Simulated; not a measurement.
# SiGeH₄ (triplet): B3LYP, CAM-B3LYP, wB97X-V over a scan of the distance Ge1–H5 along a hydrogen transfer, cc-pVDZ, part 2 of 3

Gaussian basis; cc-pVDZ, all electrons in the functionals.

## 14. CAM-B3LYP, 1.763 Å

Input file in.yaml:

```yaml
crystal:
  periodic: [false, false, false]
  atoms:
    - {symbol: Ge, position_ang: [-1.013744, 0.000000, 0.000000]}
    - {symbol: H, position_ang: [-1.525194, 1.446599, 0.000000]}
    - {symbol: H, position_ang: [-1.525194, -0.723300, 1.252792]}
    - {symbol: H, position_ang: [-1.525194, -0.723299, -1.252792]}
    - {symbol: H, position_ang: [0.749256, 0.000000, 0.000000]}
    - {symbol: Si, position_ang: [2.759256, 0.000000, 0.000000]}
basis:
  gaussian: {orbitals: cc-pVDZ}
magnetization: {spin_polarized: true, initial_magnetization: 2}
hamiltonian: {xc: {name: CAM-B3LYP}}
```

Run with:

```bash
$ dft run in.yaml --threads 1 --pin off --events-out ev --progress --plain --max-ram 2393MiB
```

The log of the run (excerpt; [...] marks lines left out):

```text
Functional definition: CAM-B3LYP
  name "CAM-B3LYP"
  cite "Yanai, Tew & Handy, Chem. Phys. Lett. 393, 51 (2004) doi:10.1016/j.cplett.2004.06.011"
  cite "Iikura, Tsuneda, Yanai & Hirao, J. Chem. Phys. 115, 3540 (2001) doi:10.1063/1.1383587"
  cite "Becke, Phys. Rev. A 38, 3098 (1988) doi:10.1103/PhysRevA.38.3098"
  cite "Lee, Yang & Parr, Phys. Rev. B 37, 785 (1988) doi:10.1103/PhysRevB.37.785"
[...]
684 factors; integrals over basis functions are off by at most 1.8e-3 eV
230 factors; integrals over basis functions are off by at most 2.1e-5 eV
[...]
mean field -64459.37618599 eV, -2368.8383827008 hartree, gradient 7.7e-6 eV, S^2 2.005587; 4 other end points of the search recorded, 0 dependent functions left out
reference -64459.37630237 eV, -2368.8383869777 hartree; 26, 24 occupied and 39, 41 virtual orbitals, 684 factors
Total energy: -64459.37630237 eV, -2368.8383869777 hartree
```

Wall time 9 s (1 thread of Intel Xeon Platinum 8259CL at 2.50GHz, shared host).

From the report: ⟨S²⟩ of the determinant 2.006 (pure triplet: 2.00).

From 1.534 Å: +5.3 kcal/mol.

## 15. CAM-B3LYP, 1.877 Å

Input file in.yaml:

```yaml
crystal:
  periodic: [false, false, false]
  atoms:
    - {symbol: Ge, position_ang: [-1.014841, 0.000000, 0.000000]}
    - {symbol: H, position_ang: [-1.526291, 1.446599, 0.000000]}
    - {symbol: H, position_ang: [-1.526291, -0.723300, 1.252792]}
    - {symbol: H, position_ang: [-1.526291, -0.723299, -1.252792]}
    - {symbol: H, position_ang: [0.862159, 0.000000, 0.000000]}
    - {symbol: Si, position_ang: [2.758159, 0.000000, 0.000000]}
basis:
  gaussian: {orbitals: cc-pVDZ}
magnetization: {spin_polarized: true, initial_magnetization: 2}
hamiltonian: {xc: {name: CAM-B3LYP}}
```

Launched as before.

The log of the run (excerpt; [...] marks lines left out):

```text
Functional definition: CAM-B3LYP
  name "CAM-B3LYP"
  cite "Yanai, Tew & Handy, Chem. Phys. Lett. 393, 51 (2004) doi:10.1016/j.cplett.2004.06.011"
  cite "Iikura, Tsuneda, Yanai & Hirao, J. Chem. Phys. 115, 3540 (2001) doi:10.1063/1.1383587"
  cite "Becke, Phys. Rev. A 38, 3098 (1988) doi:10.1103/PhysRevA.38.3098"
  cite "Lee, Yang & Parr, Phys. Rev. B 37, 785 (1988) doi:10.1103/PhysRevB.37.785"
[...]
684 factors; integrals over basis functions are off by at most 1.9e-3 eV
230 factors; integrals over basis functions are off by at most 2.0e-5 eV
[...]
mean field -64459.12104506 eV, -2368.8290064443 hartree, gradient 1.4e-5 eV, S^2 2.006928; 4 other end points of the search recorded, 0 dependent functions left out
reference -64459.12116114 eV, -2368.8290107103 hartree; 26, 24 occupied and 39, 41 virtual orbitals, 684 factors
Total energy: -64459.12116114 eV, -2368.8290107103 hartree
```

Run time: 10 s. Hardware: 1 thread of Intel Xeon Platinum 8259CL at 2.50GHz, shared host.

From the report: ⟨S²⟩ of the determinant 2.007 (pure triplet: 2.00).

From 1.534 Å: +11.2 kcal/mol.

## 16. CAM-B3LYP, 1.991 Å

Input file in.yaml:

```yaml
crystal:
  periodic: [false, false, false]
  atoms:
    - {symbol: Ge, position_ang: [-1.015938, 0.000000, 0.000000]}
    - {symbol: H, position_ang: [-1.527388, 1.446599, 0.000000]}
    - {symbol: H, position_ang: [-1.527388, -0.723300, 1.252792]}
    - {symbol: H, position_ang: [-1.527388, -0.723299, -1.252792]}
    - {symbol: H, position_ang: [0.975062, 0.000000, 0.000000]}
    - {symbol: Si, position_ang: [2.757062, 0.000000, 0.000000]}
basis:
  gaussian: {orbitals: cc-pVDZ}
magnetization: {spin_polarized: true, initial_magnetization: 2}
hamiltonian: {xc: {name: CAM-B3LYP}}
```

Launched as before.

The log of the run (excerpt; [...] marks lines left out):

```text
Functional definition: CAM-B3LYP
  name "CAM-B3LYP"
  cite "Yanai, Tew & Handy, Chem. Phys. Lett. 393, 51 (2004) doi:10.1016/j.cplett.2004.06.011"
  cite "Iikura, Tsuneda, Yanai & Hirao, J. Chem. Phys. 115, 3540 (2001) doi:10.1063/1.1383587"
  cite "Becke, Phys. Rev. A 38, 3098 (1988) doi:10.1103/PhysRevA.38.3098"
  cite "Lee, Yang & Parr, Phys. Rev. B 37, 785 (1988) doi:10.1103/PhysRevB.37.785"
[...]
684 factors; integrals over basis functions are off by at most 1.8e-3 eV
230 factors; integrals over basis functions are off by at most 2.2e-5 eV
[...]
mean field -64458.82056318 eV, -2368.8179639390 hartree, gradient 8.1e-6 eV, S^2 2.010542; 4 other end points of the search recorded, 0 dependent functions left out
reference -64458.82067895 eV, -2368.8179681934 hartree; 26, 24 occupied and 39, 41 virtual orbitals, 684 factors
Total energy: -64458.82067895 eV, -2368.8179681934 hartree
```

It took 12 s on 1 thread of Intel Xeon Platinum 8259CL at 2.50GHz, shared host.

From the report: ⟨S²⟩ of the determinant 2.011 (pure triplet: 2.00).

From 1.534 Å: +18.1 kcal/mol.

## 17. CAM-B3LYP, 2.105 Å

Input file in.yaml:

```yaml
crystal:
  periodic: [false, false, false]
  atoms:
    - {symbol: Ge, position_ang: [-1.017035, 0.000000, 0.000000]}
    - {symbol: H, position_ang: [-1.528485, 1.446599, 0.000000]}
    - {symbol: H, position_ang: [-1.528485, -0.723300, 1.252792]}
    - {symbol: H, position_ang: [-1.528485, -0.723299, -1.252792]}
    - {symbol: H, position_ang: [1.087965, 0.000000, 0.000000]}
    - {symbol: Si, position_ang: [2.755965, 0.000000, 0.000000]}
basis:
  gaussian: {orbitals: cc-pVDZ}
magnetization: {spin_polarized: true, initial_magnetization: 2}
hamiltonian: {xc: {name: CAM-B3LYP}}
```

Launched as before.

The log of the run (excerpt; [...] marks lines left out):

```text
Functional definition: CAM-B3LYP
  name "CAM-B3LYP"
  cite "Yanai, Tew & Handy, Chem. Phys. Lett. 393, 51 (2004) doi:10.1016/j.cplett.2004.06.011"
  cite "Iikura, Tsuneda, Yanai & Hirao, J. Chem. Phys. 115, 3540 (2001) doi:10.1063/1.1383587"
  cite "Becke, Phys. Rev. A 38, 3098 (1988) doi:10.1103/PhysRevA.38.3098"
  cite "Lee, Yang & Parr, Phys. Rev. B 37, 785 (1988) doi:10.1103/PhysRevB.37.785"
[...]
684 factors; integrals over basis functions are off by at most 1.5e-3 eV
230 factors; integrals over basis functions are off by at most 2.2e-5 eV
[...]
mean field -64458.70439127 eV, -2368.8136947001 hartree, gradient 7.9e-6 eV, S^2 2.011237; 3 other end points of the search recorded, 0 dependent functions left out
reference -64458.70451400 eV, -2368.8136992102 hartree; 26, 24 occupied and 39, 41 virtual orbitals, 684 factors
Total energy: -64458.70451400 eV, -2368.8136992102 hartree
```

Wall time 30 s (1 thread of Intel Xeon Platinum 8259CL at 2.50GHz, shared host); peak memory 0.26 GiB.

From the report: ⟨S²⟩ of the determinant 2.011 (pure triplet: 2.00).

From 1.534 Å: +20.8 kcal/mol.

## 18. CAM-B3LYP, 2.219 Å

Input file in.yaml:

```yaml
crystal:
  periodic: [false, false, false]
  atoms:
    - {symbol: Ge, position_ang: [-1.018132, 0.000000, 0.000000]}
    - {symbol: H, position_ang: [-1.529582, 1.446599, 0.000000]}
    - {symbol: H, position_ang: [-1.529581, -0.723300, 1.252792]}
    - {symbol: H, position_ang: [-1.529582, -0.723299, -1.252792]}
    - {symbol: H, position_ang: [1.200868, 0.000000, 0.000000]}
    - {symbol: Si, position_ang: [2.754868, 0.000000, 0.000000]}
basis:
  gaussian: {orbitals: cc-pVDZ}
magnetization: {spin_polarized: true, initial_magnetization: 2}
hamiltonian: {xc: {name: CAM-B3LYP}}
```

Same command.

The log of the run (excerpt; [...] marks lines left out):

```text
Functional definition: CAM-B3LYP
  name "CAM-B3LYP"
  cite "Yanai, Tew & Handy, Chem. Phys. Lett. 393, 51 (2004) doi:10.1016/j.cplett.2004.06.011"
  cite "Iikura, Tsuneda, Yanai & Hirao, J. Chem. Phys. 115, 3540 (2001) doi:10.1063/1.1383587"
  cite "Becke, Phys. Rev. A 38, 3098 (1988) doi:10.1103/PhysRevA.38.3098"
  cite "Lee, Yang & Parr, Phys. Rev. B 37, 785 (1988) doi:10.1103/PhysRevB.37.785"
[...]
684 factors; integrals over basis functions are off by at most 1.3e-3 eV
230 factors; integrals over basis functions are off by at most 2.1e-5 eV
[...]
mean field -64458.68698286 eV, -2368.8130549528 hartree, gradient 7.0e-6 eV, S^2 2.007722; 3 other end points of the search recorded, 0 dependent functions left out
reference -64458.68710594 eV, -2368.8130594761 hartree; 26, 24 occupied and 39, 41 virtual orbitals, 684 factors
Total energy: -64458.68710594 eV, -2368.8130594761 hartree
```

Wall time 60 s (1 thread of Intel Xeon Platinum 8259CL at 2.50GHz, shared host); peak memory 0.26 GiB.

From the report: ⟨S²⟩ of the determinant 2.008 (pure triplet: 2.00).

From 1.534 Å: +21.2 kcal/mol.

## 19. CAM-B3LYP, 2.333 Å

Input file in.yaml:

```yaml
crystal:
  periodic: [false, false, false]
  atoms:
    - {symbol: Ge, position_ang: [-1.019228, 0.000000, 0.000000]}
    - {symbol: H, position_ang: [-1.530678, 1.446599, 0.000000]}
    - {symbol: H, position_ang: [-1.530678, -0.723300, 1.252792]}
    - {symbol: H, position_ang: [-1.530678, -0.723299, -1.252792]}
    - {symbol: H, position_ang: [1.313772, 0.000000, 0.000000]}
    - {symbol: Si, position_ang: [2.753772, 0.000000, 0.000000]}
basis:
  gaussian: {orbitals: cc-pVDZ}
magnetization: {spin_polarized: true, initial_magnetization: 2}
hamiltonian: {xc: {name: CAM-B3LYP}}
```

Same command.

The log of the run (excerpt; [...] marks lines left out):

```text
Functional definition: CAM-B3LYP
  name "CAM-B3LYP"
  cite "Yanai, Tew & Handy, Chem. Phys. Lett. 393, 51 (2004) doi:10.1016/j.cplett.2004.06.011"
  cite "Iikura, Tsuneda, Yanai & Hirao, J. Chem. Phys. 115, 3540 (2001) doi:10.1063/1.1383587"
  cite "Becke, Phys. Rev. A 38, 3098 (1988) doi:10.1103/PhysRevA.38.3098"
  cite "Lee, Yang & Parr, Phys. Rev. B 37, 785 (1988) doi:10.1103/PhysRevB.37.785"
[...]
684 factors; integrals over basis functions are off by at most 1.1e-3 eV
230 factors; integrals over basis functions are off by at most 2.1e-5 eV
[...]
mean field -64458.55278355 eV, -2368.8081232190 hartree, gradient 4.9e-6 eV, S^2 2.005981; 3 other end points of the search recorded, 0 dependent functions left out
reference -64458.55290674 eV, -2368.8081277465 hartree; 26, 24 occupied and 39, 41 virtual orbitals, 684 factors
Total energy: -64458.55290674 eV, -2368.8081277465 hartree
```

Wall time 28 s (1 thread of Intel Xeon Platinum 8259CL at 2.50GHz, shared host); peak memory 0.26 GiB.

From the report: ⟨S²⟩ of the determinant 2.006 (pure triplet: 2.00).

From 1.534 Å: +24.3 kcal/mol.

## 20. wB97X-V, 1.427 Å

Input file in.yaml:

```yaml
crystal:
  periodic: [false, false, false]
  atoms:
    - {symbol: Ge, position_ang: [-1.010511, 0.000000, 0.000000]}
    - {symbol: H, position_ang: [-1.521961, 1.446599, 0.000000]}
    - {symbol: H, position_ang: [-1.521961, -0.723300, 1.252792]}
    - {symbol: H, position_ang: [-1.521961, -0.723299, -1.252792]}
    - {symbol: H, position_ang: [0.416489, 0.000000, 0.000000]}
    - {symbol: Si, position_ang: [2.762489, 0.000000, 0.000000]}
basis:
  gaussian: {orbitals: cc-pVDZ}
magnetization: {spin_polarized: true, initial_magnetization: 2}
hamiltonian: {xc: {name: wB97X-V}}
```

The command is unchanged.

The log of the run (excerpt; [...] marks lines left out):

```text
Functional definition: wB97X-V
  name "wB97X-V"
  cite "Mardirossian & Head-Gordon, Phys. Chem. Chem. Phys. 16, 9904 (2014) doi:10.1039/C3CP54374A"
  cite "Becke, J. Chem. Phys. 107, 8554 (1997) doi:10.1063/1.475007"
  cite "Vydrov & Van Voorhis, J. Chem. Phys. 133, 244103 (2010) doi:10.1063/1.3521275"
[...]
      + integral(e_c_pw_opposite_spin*poly(b97_u_opposite, cos0, cos1)) + vv10(b, c)
682 factors; integrals over basis functions are off by at most 1.2e-3 eV
222 factors; integrals over basis functions are off by at most 1.8e-5 eV
[...]
mean field -64449.52441263 eV, -2368.4763367075 hartree, gradient 1.9e-5 eV, S^2 2.003871; 4 other end points of the search recorded, 0 dependent functions left out
reference -64449.52441232 eV, -2368.4763366960 hartree; 26, 24 occupied and 39, 41 virtual orbitals, 682 factors
Total energy: -64449.52441232 eV, -2368.4763366960 hartree
```

Run time: 18 s. Hardware: 1 thread of Intel Xeon Platinum 8259CL at 2.50GHz, shared host; peak memory 0.28 GiB.

From the report: ⟨S²⟩ of the determinant 2.004 (pure triplet: 2.00).

## 21. wB97X-V, 1.534 Å

Input file in.yaml:

```yaml
crystal:
  periodic: [false, false, false]
  atoms:
    - {symbol: Ge, position_ang: [-1.011544, 0.000000, 0.000000]}
    - {symbol: H, position_ang: [-1.522994, 1.446599, 0.000000]}
    - {symbol: H, position_ang: [-1.522994, -0.723300, 1.252792]}
    - {symbol: H, position_ang: [-1.522994, -0.723299, -1.252792]}
    - {symbol: H, position_ang: [0.522806, 0.000000, 0.000000]}
    - {symbol: Si, position_ang: [2.761456, 0.000000, 0.000000]}
basis:
  gaussian: {orbitals: cc-pVDZ}
magnetization: {spin_polarized: true, initial_magnetization: 2}
hamiltonian: {xc: {name: wB97X-V}}
```

Same command.

The log of the run (excerpt; [...] marks lines left out):

```text
Functional definition: wB97X-V
  name "wB97X-V"
  cite "Mardirossian & Head-Gordon, Phys. Chem. Chem. Phys. 16, 9904 (2014) doi:10.1039/C3CP54374A"
  cite "Becke, J. Chem. Phys. 107, 8554 (1997) doi:10.1063/1.475007"
  cite "Vydrov & Van Voorhis, J. Chem. Phys. 133, 244103 (2010) doi:10.1063/1.3521275"
[...]
      + integral(e_c_pw_opposite_spin*poly(b97_u_opposite, cos0, cos1)) + vv10(b, c)
682 factors; integrals over basis functions are off by at most 1.3e-3 eV
222 factors; integrals over basis functions are off by at most 1.7e-5 eV
[...]
mean field -64449.67825183 eV, -2368.4819901937 hartree, gradient 1.9e-5 eV, S^2 2.004084; 4 other end points of the search recorded, 0 dependent functions left out
reference -64449.67825150 eV, -2368.4819901817 hartree; 26, 24 occupied and 39, 41 virtual orbitals, 682 factors
Total energy: -64449.67825150 eV, -2368.4819901817 hartree
```

It took 19 s on 1 thread of Intel Xeon Platinum 8259CL at 2.50GHz, shared host; peak memory 0.28 GiB.

From the report: ⟨S²⟩ of the determinant 2.004 (pure triplet: 2.00).

## 22. wB97X-V, 1.648 Å

Input file in.yaml:

```yaml
crystal:
  periodic: [false, false, false]
  atoms:
    - {symbol: Ge, position_ang: [-1.012638, 0.000000, 0.000000]}
    - {symbol: H, position_ang: [-1.524088, 1.446599, 0.000000]}
    - {symbol: H, position_ang: [-1.524087, -0.723300, 1.252792]}
    - {symbol: H, position_ang: [-1.524088, -0.723299, -1.252792]}
    - {symbol: H, position_ang: [0.635362, 0.000000, 0.000000]}
    - {symbol: Si, position_ang: [2.760362, 0.000000, 0.000000]}
basis:
  gaussian: {orbitals: cc-pVDZ}
magnetization: {spin_polarized: true, initial_magnetization: 2}
hamiltonian: {xc: {name: wB97X-V}}
```

The command is unchanged.

The log of the run (excerpt; [...] marks lines left out):

```text
Functional definition: wB97X-V
  name "wB97X-V"
  cite "Mardirossian & Head-Gordon, Phys. Chem. Chem. Phys. 16, 9904 (2014) doi:10.1039/C3CP54374A"
  cite "Becke, J. Chem. Phys. 107, 8554 (1997) doi:10.1063/1.475007"
  cite "Vydrov & Van Voorhis, J. Chem. Phys. 133, 244103 (2010) doi:10.1063/1.3521275"
[...]
      + integral(e_c_pw_opposite_spin*poly(b97_u_opposite, cos0, cos1)) + vv10(b, c)
682 factors; integrals over basis functions are off by at most 1.6e-3 eV
222 factors; integrals over basis functions are off by at most 1.8e-5 eV
[...]
mean field -64449.62622773 eV, -2368.4800783435 hartree, gradient 2.8e-5 eV, S^2 2.004435; 4 other end points of the search recorded, 0 dependent functions left out
reference -64449.62622739 eV, -2368.4800783310 hartree; 26, 24 occupied and 39, 41 virtual orbitals, 682 factors
Total energy: -64449.62622739 eV, -2368.4800783310 hartree
```

Run time: 19 s. Hardware: 1 thread of Intel Xeon Platinum 8259CL at 2.50GHz, shared host; peak memory 0.28 GiB.

From the report: ⟨S²⟩ of the determinant 2.004 (pure triplet: 2.00).

From 1.534 Å: +1.2 kcal/mol.

## 23. wB97X-V, 1.763 Å

Input file in.yaml:

```yaml
crystal:
  periodic: [false, false, false]
  atoms:
    - {symbol: Ge, position_ang: [-1.013744, 0.000000, 0.000000]}
    - {symbol: H, position_ang: [-1.525194, 1.446599, 0.000000]}
    - {symbol: H, position_ang: [-1.525194, -0.723300, 1.252792]}
    - {symbol: H, position_ang: [-1.525194, -0.723299, -1.252792]}
    - {symbol: H, position_ang: [0.749256, 0.000000, 0.000000]}
    - {symbol: Si, position_ang: [2.759256, 0.000000, 0.000000]}
basis:
  gaussian: {orbitals: cc-pVDZ}
magnetization: {spin_polarized: true, initial_magnetization: 2}
hamiltonian: {xc: {name: wB97X-V}}
```

Same command.

The log of the run (excerpt; [...] marks lines left out):

```text
Functional definition: wB97X-V
  name "wB97X-V"
  cite "Mardirossian & Head-Gordon, Phys. Chem. Chem. Phys. 16, 9904 (2014) doi:10.1039/C3CP54374A"
  cite "Becke, J. Chem. Phys. 107, 8554 (1997) doi:10.1063/1.475007"
  cite "Vydrov & Van Voorhis, J. Chem. Phys. 133, 244103 (2010) doi:10.1063/1.3521275"
[...]
      + integral(e_c_pw_opposite_spin*poly(b97_u_opposite, cos0, cos1)) + vv10(b, c)
684 factors; integrals over basis functions are off by at most 1.8e-3 eV
222 factors; integrals over basis functions are off by at most 1.7e-5 eV
[...]
mean field -64449.43684766 eV, -2368.4731187542 hartree, gradient 2.6e-5 eV, S^2 2.005049; 4 other end points of the search recorded, 0 dependent functions left out
reference -64449.43684731 eV, -2368.4731187413 hartree; 26, 24 occupied and 39, 41 virtual orbitals, 684 factors
Total energy: -64449.43684731 eV, -2368.4731187413 hartree
```

Run time: 20 s. Hardware: 1 thread of Intel Xeon Platinum 8259CL at 2.50GHz, shared host; peak memory 0.28 GiB.

From the report: ⟨S²⟩ of the determinant 2.005 (pure triplet: 2.00).

From 1.534 Å: +5.6 kcal/mol.

## 24. wB97X-V, 1.877 Å

Input file in.yaml:

```yaml
crystal:
  periodic: [false, false, false]
  atoms:
    - {symbol: Ge, position_ang: [-1.014841, 0.000000, 0.000000]}
    - {symbol: H, position_ang: [-1.526291, 1.446599, 0.000000]}
    - {symbol: H, position_ang: [-1.526291, -0.723300, 1.252792]}
    - {symbol: H, position_ang: [-1.526291, -0.723299, -1.252792]}
    - {symbol: H, position_ang: [0.862159, 0.000000, 0.000000]}
    - {symbol: Si, position_ang: [2.758159, 0.000000, 0.000000]}
basis:
  gaussian: {orbitals: cc-pVDZ}
magnetization: {spin_polarized: true, initial_magnetization: 2}
hamiltonian: {xc: {name: wB97X-V}}
```

Same command.

The log of the run (excerpt; [...] marks lines left out):

```text
Functional definition: wB97X-V
  name "wB97X-V"
  cite "Mardirossian & Head-Gordon, Phys. Chem. Chem. Phys. 16, 9904 (2014) doi:10.1039/C3CP54374A"
  cite "Becke, J. Chem. Phys. 107, 8554 (1997) doi:10.1063/1.475007"
  cite "Vydrov & Van Voorhis, J. Chem. Phys. 133, 244103 (2010) doi:10.1063/1.3521275"
[...]
      + integral(e_c_pw_opposite_spin*poly(b97_u_opposite, cos0, cos1)) + vv10(b, c)
684 factors; integrals over basis functions are off by at most 1.9e-3 eV
222 factors; integrals over basis functions are off by at most 1.6e-5 eV
[...]
mean field -64449.16888341 eV, -2368.4632712496 hartree, gradient 1.9e-5 eV, S^2 2.006323; 3 other end points of the search recorded, 0 dependent functions left out
reference -64449.16888305 eV, -2368.4632712362 hartree; 26, 24 occupied and 39, 41 virtual orbitals, 684 factors
Total energy: -64449.16888305 eV, -2368.4632712362 hartree
```

It took 30 s on 1 thread of Intel Xeon Platinum 8259CL at 2.50GHz, shared host; peak memory 0.29 GiB.

From the report: ⟨S²⟩ of the determinant 2.006 (pure triplet: 2.00).

From 1.534 Å: +11.7 kcal/mol.

## 25. wB97X-V, 1.991 Å

Input file in.yaml:

```yaml
crystal:
  periodic: [false, false, false]
  atoms:
    - {symbol: Ge, position_ang: [-1.015938, 0.000000, 0.000000]}
    - {symbol: H, position_ang: [-1.527388, 1.446599, 0.000000]}
    - {symbol: H, position_ang: [-1.527388, -0.723300, 1.252792]}
    - {symbol: H, position_ang: [-1.527388, -0.723299, -1.252792]}
    - {symbol: H, position_ang: [0.975062, 0.000000, 0.000000]}
    - {symbol: Si, position_ang: [2.757062, 0.000000, 0.000000]}
basis:
  gaussian: {orbitals: cc-pVDZ}
magnetization: {spin_polarized: true, initial_magnetization: 2}
hamiltonian: {xc: {name: wB97X-V}}
```

Launched as before.

The log of the run (excerpt; [...] marks lines left out):

```text
Functional definition: wB97X-V
  name "wB97X-V"
  cite "Mardirossian & Head-Gordon, Phys. Chem. Chem. Phys. 16, 9904 (2014) doi:10.1039/C3CP54374A"
  cite "Becke, J. Chem. Phys. 107, 8554 (1997) doi:10.1063/1.475007"
  cite "Vydrov & Van Voorhis, J. Chem. Phys. 133, 244103 (2010) doi:10.1063/1.3521275"
[...]
      + integral(e_c_pw_opposite_spin*poly(b97_u_opposite, cos0, cos1)) + vv10(b, c)
684 factors; integrals over basis functions are off by at most 1.8e-3 eV
222 factors; integrals over basis functions are off by at most 1.7e-5 eV
[...]
mean field -64448.85005964 eV, -2368.4515546923 hartree, gradient 7.8e-6 eV, S^2 2.009795; 3 other end points of the search recorded, 0 dependent functions left out
reference -64448.85005927 eV, -2368.4515546786 hartree; 26, 24 occupied and 39, 41 virtual orbitals, 684 factors
Total energy: -64448.85005927 eV, -2368.4515546786 hartree
```

Wall time 27 s (1 thread of Intel Xeon Platinum 8259CL at 2.50GHz, shared host); peak memory 0.28 GiB.

From the report: ⟨S²⟩ of the determinant 2.010 (pure triplet: 2.00).

From 1.534 Å: +19.1 kcal/mol.

(Continued in part 3 of 3.)
